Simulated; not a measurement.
# RbVF3: magnetic states, part 2 of 4

This session on RbVF3 sets out to find which magnetic order is lowest.

DFT PBE, scalar-relativistic, plane waves, PAW for the base; runs at other levels say so in their headings and inputs. The steps go on from the part before.

## 4. Start: antiferromagnetic, doubled cell, propagation vector (1/2, 1/2, 1/2), with U = 2 eV

Input file input.yaml:

```yaml
crystal:
  lattice:
    - [4.182, 0.0, 4.182]
    - [0.0, 4.182, 4.182]
    - [0.0, 0.0, 8.364]
  atoms:
    - { symbol: Rb, position: [0.0, 0.0, 0.0] }
    - { symbol: V, position: [0.5, 0.5, 0.75], spin: 2.0 }
    - { symbol: F, position: [0.5, 0.5, 0.5] }
    - { symbol: F, position: [0.0, 0.5, 0.0] }
    - { symbol: F, position: [0.5, 0.0, 0.0] }
    - { symbol: Rb, position: [0.0, 0.0, 0.5] }
    - { symbol: V, position: [0.5, 0.5, 0.25], spin: -2.0 }
    - { symbol: F, position: [0.5, 0.5, 0.0] }
    - { symbol: F, position: [0.0, 0.5, 0.5] }
    - { symbol: F, position: [0.5, 0.0, 0.5] }
basis:
  ecutwfc: 420
kpoints:
  mp_grid: { grid: [8, 8, 4] }
hamiltonian:
  xc: pbe
  hubbard: { sites: [{ species: V, l: d, u_eff: 2.0 }] }
scf:
  occupations: { method: gaussian, width: 0.05 }
output:
  forces: true
  stress: true
  eigenvalues: true
  populations: true
magnetization:
  spin_polarized: true
```

Run with:

```bash
dft run input.yaml --threads 1 --pin off --max-ram 2560MiB --backend cpu --events-out ev --progress --plain --runs-dir out
```

What it wrote:

```text
Warning: RAYON_NUM_THREADS=1 ignored (pool sized by the plan → 1); use --threads N
Rb: projections on atomic orbitals take those of the free atom [Ar 3d10] 4s2 4p6 5s1, of charge +0.00 (hamiltonian.pseudopotentials.projection_atoms); the dataset's partial waves leave at most 2.5e-6 of an orbital's norm unspanned inside its sphere
V: projections on atomic orbitals take those of the free atom [Ne] 3s2 3p6 3d3 4s2, of charge +0.00 (hamiltonian.pseudopotentials.projection_atoms); the dataset's partial waves leave at most 5.8e-7 of an orbital's norm unspanned inside its sphere
F: projections on atomic orbitals take those of the free atom [He] 2s2 2p5, of charge +0.00 (hamiltonian.pseudopotentials.projection_atoms); the dataset's partial waves leave at most 1.6e-8 of an orbital's norm unspanned inside its sphere
Engine: dft, aarch64-unknown-linux-gnu
Pseudopotentials: kind: paw
Pseudopotential: Rb, paw, valence charge 9, recommended cutoff 420 eV (normal), Rb.paw
Pseudopotential: V, paw, valence charge 13, recommended cutoff 420 eV (normal), V.paw
Pseudopotential: F, paw, valence charge 7, recommended cutoff 420 eV (normal), F.paw
Functional definition: PBE
  parameter kappa = 0.804
  parameter beta = 0.06672455060314922
  exchange = pbe_x(kappa = kappa, mu = beta*pi^2/3)
  correlation = pbe_c(beta = beta)
Crystal: 10 atoms, lattice volume = 146.279 Å³
Basis set: ecut = 420 eV, 2837 PW (Γ), exchange–correlation on 80×80×120 points (8 copies of the dense FFT grid, shifted against one another)
Bands: 55, of which v1, the nominal top of the filled ones, is band 43 counted from 1 (42 counted from 0)
Symmetry: 48 space group operations
Space group: Fm-3m (ITA 225), of the structure as read, at distance tolerance 5.3e-5 Å
Magnetic group: BNS 225.121 (UNI 1623), of the structure as read, at distance tolerance 5.3e-5 Å
k-points: 19 of 256
Non-local potential: Rb, projectors of the file, l = 0: 3, l = 1: 2, l = 2: 2
Non-local potential: V, projectors of the file, l = 0: 3, l = 1: 2, l = 2: 3, l = 3: 1
Non-local potential: F, projectors of the file, l = 0: 2, l = 1: 2, l = 2: 1
PAW form: soft (Blöchl's): semilocal exchange-correlation on the pseudo side does not see the compensation charge
PAW one-centre angular grid: Rb, 110 points (default); XC on 64 Gauss nodes
PAW one-centre angular grid: V, 590 points (default); XC on 64 Gauss nodes
PAW one-centre angular grid: F, 110 points (default); XC on 64 Gauss nodes
Initial density: superposition of atomic densities (chi_scale 0.1, normalization cell, long waves kept (reshape's long-wave potential 0.00 eV rms))
Starting moments: Σ|m| = 4 μB on 2 of 10 sites
Starting magnetic order: antiferromagnet; a translation exchanges its spin sublattices: spin-degenerate at every k-point
Initial wavefunctions: pseudopotential atomic-orbital guess
Functional: x = pbe(κ = 0.804, μ = 0.2195149727645171), c = pbe(β = 0.06672455060314922)
SCF iter   1: F=—  HF=-17233.992499 eV  |F-HF|=—  |Δ(HF+E_count)|=         —  Δρ=1.53e-1 (↑1.53e-1 ↓1.53e-1)  dr2=1.29e2  dr2_m=1.75e0  M=0.000 μB ∫|m|=5.717 μB  β_m=1.00  ethr=3.10e-3  ⟨swp⟩=6.2  Hψ=3957  notcnv=0  defer=1
preconditioner: auto → Kerker (q_TF=auto, 2.497 Å⁻¹)  [metal: Δε(μ)=0.034 eV  Ē_g=10.927 eV  σ=0.050 eV  W_gap=0.33  n_scr=50 (ndim 8)  ℏωp=24.9 eV  f_vac=0.000  D(μ)=5.86/eV (n_scr^D=58)]
spin=Collinear: Kerker preconditioning applied to the charge; magnetization (m = ρ↑ − ρ↓) channel mixes plain (no charge-response kernel on spin).
SCF iter   2: F=—  HF=-17217.134121 eV  |F-HF|=—  |Δ(HF+E_count)|=    1.69e1  Δρ=3.13e-2 (↑3.13e-2 ↓3.13e-2)  dr2=4.57e0  dr2_m=3.54e-1  M=0.000 μB ∫|m|=5.983 μB  β_m=1.00  ethr=3.10e-3  ⟨swp⟩=4.0  Hψ=2772  notcnv=0  defer=92
preconditioner: auto → Resta (q_TF=auto, 2.497 Å⁻¹)  ε∞=4.4  [insulator: Δε(μ)=1.455 eV  Ē_g=13.498 eV  σ=0.050 eV  W_gap=1.00  n_scr=50 (ndim 8)  ℏωp=24.9 eV  f_vac=0.000  D(μ)=0.00/eV (n_scr^D=0)  ε∞_Penn≈4.4]
spin=Collinear: Resta preconditioning applied to the charge; magnetization (m = ρ↑ − ρ↓) channel mixes plain (no charge-response kernel on spin).
SCF iter   3: F=—  HF=-17217.502980 eV  |F-HF|=—  |Δ(HF+E_count)|=   3.69e-1  Δρ=1.91e-2 (↑1.91e-2 ↓1.91e-2)  dr2=2.03e0  dr2_m=3.28e-2  M=0.000 μB ∫|m|=6.027 μB  β_m=1.00  ethr=3.10e-3  ⟨swp⟩=2.6  Hψ=1409  notcnv=0  defer=87
SCF iter   4: F=—  HF=-17217.555469 eV  |F-HF|=—  |Δ(HF+E_count)|=   5.25e-2  Δρ=6.94e-3 (↑6.94e-3 ↓6.94e-3)  dr2=1.42e-1  dr2_m=9.55e-3  M=0.000 μB ∫|m|=5.989 μB  β_m=0.30  ethr=2.36e-3  ⟨swp⟩=3.2  Hψ=2273  notcnv=0  defer=90
Mixer restart at iter 4: flushing history
spin-set hold released at iteration 4 (site moments contracting): the magnetisation degrees of freedom join the quasi-Newton model from the next iteration; the mixer history was flushed
SCF iter   5: F=—  HF=-17217.864407 eV  |F-HF|=—  |Δ(HF+E_count)|=   3.09e-1  Δρ=4.79e-3 (↑4.79e-3 ↓4.79e-3)  dr2=7.11e-2  dr2_m=3.53e-3  M=0.000 μB ∫|m|=5.987 μB  β_m=0.65  ethr=1.65e-4  ⟨swp⟩=2.1  Hψ=1360  notcnv=0  defer=88
SCF iter   6: F=—  HF=-17218.178729 eV  |F-HF|=—  |Δ(HF+E_count)|=   3.14e-1  Δρ=9.60e-4 (↑9.60e-4 ↓9.60e-4)  dr2=4.21e-3  dr2_m=3.94e-5  M=0.000 μB ∫|m|=5.974 μB  β_m=0.62  ethr=8.27e-5  ⟨swp⟩=3.0  Hψ=1820  notcnv=0  defer=88
SCF iter   7: F=—  HF=-17218.179287 eV  |F-HF|=—  |Δ(HF+E_count)|=   5.58e-4  Δρ=4.07e-4 (↑4.07e-4 ↓4.07e-4)  dr2=7.25e-4  dr2_m=3.55e-5  M=0.000 μB ∫|m|=5.974 μB  β_m=0.81  ethr=4.90e-6  ⟨swp⟩=2.2  Hψ=1633  notcnv=0  defer=85
SCF iter   8: F=—  HF=-17218.180027 eV  |F-HF|=—  |Δ(HF+E_count)|=   7.40e-4  Δρ=1.68e-4 (↑1.68e-4 ↓1.68e-4)  dr2=1.20e-4  dr2_m=2.98e-6  M=0.000 μB ∫|m|=5.973 μB  β_m=0.85  ethr=8.43e-7  ⟨swp⟩=2.0  Hψ=1450  notcnv=0  defer=85
SCF iter   9: F=—  HF=-17218.180102 eV  |F-HF|=—  |Δ(HF+E_count)|=   7.45e-5  Δρ=5.18e-5 (↑5.18e-5 ↓5.18e-5)  dr2=6.68e-6  dr2_m=7.79e-7  M=0.000 μB ∫|m|=5.972 μB  β_m=0.76  ethr=1.39e-7  ⟨swp⟩=2.0  Hψ=1737  notcnv=0  defer=85
SCF iter  10: F=—  HF=-17218.180102 eV  |F-HF|=—  |Δ(HF+E_count)|=   7.20e-7  Δρ=9.70e-6 (↑9.70e-6 ↓9.70e-6)  dr2=2.37e-7  dr2_m=2.96e-8  M=0.000 μB ∫|m|=5.972 μB  β_m=0.88  ethr=7.77e-9  ⟨swp⟩=2.0  Hψ=1779  notcnv=0  defer=85
iter 11 met the thresholds in force, and the SCF goes on: an eigenvalue changes by 0.11 meV, over its tolerance of 0.06 meV (output.eigenvalues, Limitations)
SCF iter  11: F=-17218.180103 eV  HF=-17218.180103 eV  |F-HF|=1.94e-8  |Δ(HF+E_count)|=   5.47e-7  Δρ=2.00e-6 (↑2.00e-6 ↓2.00e-6)  dr2=1.35e-8  dr2_m=1.13e-9  M=0.000 μB ∫|m|=5.972 μB  β_m=0.94  ethr=1.16e-10  ⟨swp⟩=12.5  Hψ=5212  notcnv=0
SCF iter  12: F=-17218.180103 eV  HF=-17218.180103 eV  |F-HF|=1.55e-9  |Δ(HF+E_count)|=   2.36e-8  Δρ=3.30e-7 (↑3.30e-7 ↓3.30e-7)  dr2=7.26e-10  dr2_m=1.27e-11  M=0.000 μB ∫|m|=5.972 μB  ethr=1.57e-11  ⟨swp⟩=1.1  Hψ=2907  notcnv=0
SCF 1 converged in 12 iterations: F = -17218.180103 eV  dr2 = 7.26e-10
SCF converged after 12 iterations
an eigenvalue changed by more than its tolerance at an iteration that met the thresholds in force, so the SCF went on 1 time: the last check found none over its tolerance
Magnetization: 0.0000 μB (43.0000 up, 43.0000 down)
Absolute magnetization: 5.9634 μB (∫|ρ↑−ρ↓|, with the PAW one-centre terms)
Spin contamination: 2.9759 ħ² per cell (⟨S²⟩ above its minimum at these occupations)
Per-site moments (μB) at R_I (Å): [(-9.151963653043304e-17, 1.2198122305553836), (2.245984128770431, 0.8625374999999996), (-3.623145630491648e-17, 0.8625375000000001), (-4.15993014594402e-17, 0.8625375000000001), (2.0012933265398022e-18, 0.8625375000000001), (9.151963653043307e-17, 1.2198122305553836), (-2.2459841287704325, 0.8625375000000001), (1.4622192615117804e-17, 0.8625374999999996), (4.15993014594402e-17, 0.8625375000000001), (-2.0012933265397856e-18, 0.8625375000000001)]
Free energy (F): -17218.180103 eV
Harris-Foulkes:  -17218.180103 eV  (|F-HF|=1.55e-9)
Internal energy: -17218.180103 eV  (E = F + TS)
E sigma→0 (E₀):  -17218.180103 eV
Fermi energy:    9.369390 eV
--- Per-component energies (eV) ---
  E_band       = -727.670905
  E_kinetic    = 2299.615684
  E_local      = -7368.070440  (includes V_loc(G=0)·N_el)
  E_nonlocal   = 712.357014
  E_hartree    = 2865.471536
  E_xc         = -1000.510381
  E_vxc        = -1217.403858  (∫ρ·V_xc dr)
  E_hubbard    = 1.022577  (on-site DFT+U / exact-exchange correction)
  E_vhub       = -5.015989  (the Hubbard potential's part of the band-sum identity)
  E_paw        = -8675.222358  (= ΣΔE_a)
  E_vpaw       = -880.107942  (= ΣTr[D̂ρ^β])
  E_aug_tail   = 0.012548  (compensation charges beyond the density's cutoff)
  E_ewald      = -6052.856283
  E_smearing   = -0.000000  (= −TS)
  E_closure    = 0.000000  (closes the sum)
  Σ components = -17218.180103   (vs F -17218.180103, Δ=0.00e0)
--- Forces (eV/Å), atoms counted from 1 ---
  atom   1  Rb    -0.00000000    -0.00000000    -0.00000000
  atom   2  V      0.00000000    -0.00000000     0.00000000
  atom   3  F      0.00000000    -0.00000000     0.00000000
  atom   4  F      0.00000000    -0.00000000    -0.00000000
  atom   5  F      0.00000000     0.00000000     0.00000000
  atom   6  Rb     0.00000000    -0.00000000     0.00000000
  atom   7  V      0.00000000     0.00000000     0.00000000
  atom   8  F      0.00000000    -0.00000000    -0.00000000
  atom   9  F     -0.00000000    -0.00000000    -0.00000000
  atom  10  F      0.00000000    -0.00000000     0.00000000
  max |Σ_I F_I| component: 1.98e-28 eV/Å
--- Stress (GPa, compression-positive) ---
        3.499555      -0.000000       0.000000
       -0.000000       3.499555      -0.000000
        0.000000       0.000000       3.499555
  P = ⅓ Tr σ = 3.4996 GPa (34.996 kbar)
--- Band table (eV; the first three rows and the last of 38) ---
  k-point 0 ↑: bands = ["-56.0284", "-53.3869", "-29.9652", "-29.9652", "-29.9652", "-27.3649", "-27.3649", "-27.3649", "-18.6206", "-18.4972", "-16.1389", "-15.8280", "-15.8280", "-15.8018", "-15.8018", "-15.8018", "-3.0698", "-3.0698", "-3.0698", "-2.7253", "-2.7253", "-2.7253", "0.4737", "1.6355", "1.6355", "1.8615", "1.8615", "1.8615", "2.2348", "2.2348", "2.2348", "2.9987", "2.9987", "2.9987", "3.2884", "3.2884", "3.2884", "3.5159", "3.5159", "3.5159", "7.7282", "7.7282", "7.7282", "10.8224", "11.2637", "11.2637", "12.5477", "12.5477", "12.5477", "13.3565", "13.3565", "13.6345", "13.6345", "13.7349", "13.7349"]
  k-point 1 ↑: bands = ["-56.0284", "-53.3869", "-29.9652", "-29.9651", "-29.9651", "-27.3651", "-27.3649", "-27.3649", "-18.5933", "-18.5069", "-16.1092", "-15.8706", "-15.8256", "-15.8256", "-15.8048", "-15.8048", "-2.9849", "-2.9849", "-2.8891", "-2.7374", "-2.7374", "-2.6495", "0.6823", "1.6161", "1.6943", "1.6943", "1.8543", "1.8543", "2.0656", "2.2690", "2.2690", "2.8119", "2.8119", "2.8432", "3.0706", "3.2180", "3.2180", "3.3748", "3.3748", "3.4369", "7.7839", "7.7918", "7.7918", "11.4616", "11.4616", "11.5777", "12.4996", "12.5188", "12.5188", "13.2493", "13.2493", "13.9091", "13.9091", "13.9478", "14.3721"]
  k-point 2 ↑: bands = ["-56.0284", "-53.3869", "-29.9652", "-29.9650", "-29.9650", "-27.3653", "-27.3649", "-27.3649", "-18.5426", "-18.5400", "-16.0109", "-16.0079", "-15.8222", "-15.8222", "-15.8089", "-15.8089", "-2.8304", "-2.8304", "-2.8176", "-2.8176", "-2.6304", "-2.6294", "1.0913", "1.1869", "1.7887", "1.7887", "1.8170", "1.8170", "2.0331", "2.2521", "2.3585", "2.3585", "2.5694", "2.5694", "3.1909", "3.1909", "3.1945", "3.1945", "3.2490", "3.2521", "7.8374", "7.8508", "7.8508", "11.7125", "11.7125", "12.4903", "12.4903", "12.5346", "12.9966", "13.0015", "13.0015", "13.2229", "14.8785", "14.8785", "14.8814"]
  k-point 18 ↓: bands = ["-56.0283", "-53.3868", "-29.9652", "-29.9652", "-29.9651", "-27.3650", "-27.3650", "-27.3650", "-18.5349", "-18.5349", "-16.0438", "-16.0382", "-15.8220", "-15.8131", "-15.7959", "-15.7959", "-2.8039", "-2.8038", "-2.7519", "-2.7519", "-2.5767", "-2.5688", "1.0257", "1.1012", "1.7293", "1.7472", "1.8377", "1.8377", "1.9512", "1.9512", "2.4758", "2.7242", "2.8073", "2.8073", "2.8412", "2.8412", "2.9556", "2.9628", "3.3012", "3.3012", "7.8453", "7.8453", "7.9135", "11.3525", "11.5200", "12.5789", "12.5789", "12.5906", "12.7256", "13.1725", "14.0553", "14.0553", "14.4730", "14.6111", "15.0207"]
Occupation matrices written to <dir>
--- Löwdin populations: 10 sites ---
  site symbol       q [e]    m [muB]
     0     Rb      8.1456    -0.0000
     1      V     11.8319     2.9166
     2      F      7.6272    -0.0000
     3      F      7.6272    -0.0000
     4      F      7.6272    -0.0000
     5     Rb      8.1456    -0.0000
     6      V     11.8319    -2.9166
     7      F      7.6272    -0.0000
     8      F      7.6272    -0.0000
     9      F      7.6272    -0.0000
  spilling = 0.003278 (of n_electrons = 86.000000)
```

Wall time 18 s (1 thread of Arm Neoverse V2, shared host); peak memory 0.67 GiB.

Result: -1721.8180 eV/atom at zero smearing, pressure 3.50 GPa and a gap of 2.91 eV on the mesh. Site moments in spheres: V +2.25, V -2.25 μB; cell moment 0.00 μB.

## 5. Which state is lowest with U = 2 eV

All runs keep the base geometry. A propagation vector, in units of the reciprocal vectors, doubles the cell. Energies are extrapolated to zero smearing. Site moments are spin moments in atom-centred spheres that scale with the neighbour distance.

| start | ends | energy above the lowest (meV/atom) | site moments (μB) | gap on the mesh (eV) | pressure (GPa) | CPU time |
| --- | --- | --- | --- | --- | --- | --- |
| antiferromagnetic, doubled cell, propagation vector (1/2, 1/2, 1/2) | antiferromagnetic | 0.00 | V +2.25, V -2.25 | 2.91 | 3.5 | 18 s |
| ferromagnetic | ferromagnetic | 7.54 | V +2.25 | 2.22 | 3.9 | 12 s |

## 6. Start: no spin polarisation, with U = 4 eV

Input file input.yaml:

```yaml
crystal:
  lattice:
    - [4.182, 0.0, 0.0]
    - [0.0, 4.182, 0.0]
    - [0.0, 0.0, 4.182]
  atoms:
    - { symbol: Rb, position: [0.0, 0.0, 0.0] }
    - { symbol: V, position: [0.5, 0.5, 0.5] }
    - { symbol: F, position: [0.5, 0.5, 0.0] }
    - { symbol: F, position: [0.0, 0.5, 0.5] }
    - { symbol: F, position: [0.5, 0.0, 0.5] }
basis:
  ecutwfc: 420
kpoints:
  mp_grid: { grid: [8, 8, 8] }
hamiltonian:
  xc: pbe
  hubbard: { sites: [{ species: V, l: d, u_eff: 4.0 }] }
scf:
  occupations: { method: gaussian, width: 0.05 }
output:
  forces: true
  stress: true
  eigenvalues: true
```

Run with:

```bash
dft run input.yaml --threads 1 --pin off --max-ram 2560MiB --backend cpu --events-out ev --progress --plain --runs-dir out
```

What it wrote, shortened:

```text
Warning: RAYON_NUM_THREADS=1 ignored (pool sized by the plan → 1); use --threads N
Rb: projections on atomic orbitals take those of the free atom [Ar 3d10] 4s2 4p6 5s1, of charge +0.00 (hamiltonian.pseudopotentials.projection_atoms); the dataset's partial waves leave at most 2.5e-6 of an orbital's norm unspanned inside its sphere
[...]
  atom   3  F      0.00000000    -0.00000000     0.00000000
  atom   4  F      0.00000000     0.00000000     0.00000000
  atom   5  F      0.00000000    -0.00000000     0.00000000
[...]
--- Stress (GPa, compression-positive) ---
        0.591021       0.000000       0.000000
        0.000000       0.591021       0.000000
        0.000000       0.000000       0.591021
  P = ⅓ Tr σ = 0.5910 GPa (5.910 kbar)
--- Band table (eV; the first three rows and the last of 35) ---
[... band rows left out ...]
[...]
Occupation matrices written to <dir>
```

Run time: 5.9 s. Hardware: 1 thread of Arm Neoverse V2, shared host; peak memory 0.4 GiB.

Result: -1720.8530 eV/atom at zero smearing, pressure 0.59 GPa and no gap on the mesh. The log warns that the count of filled bands differs between k-points.

[end of part 2 of 4]
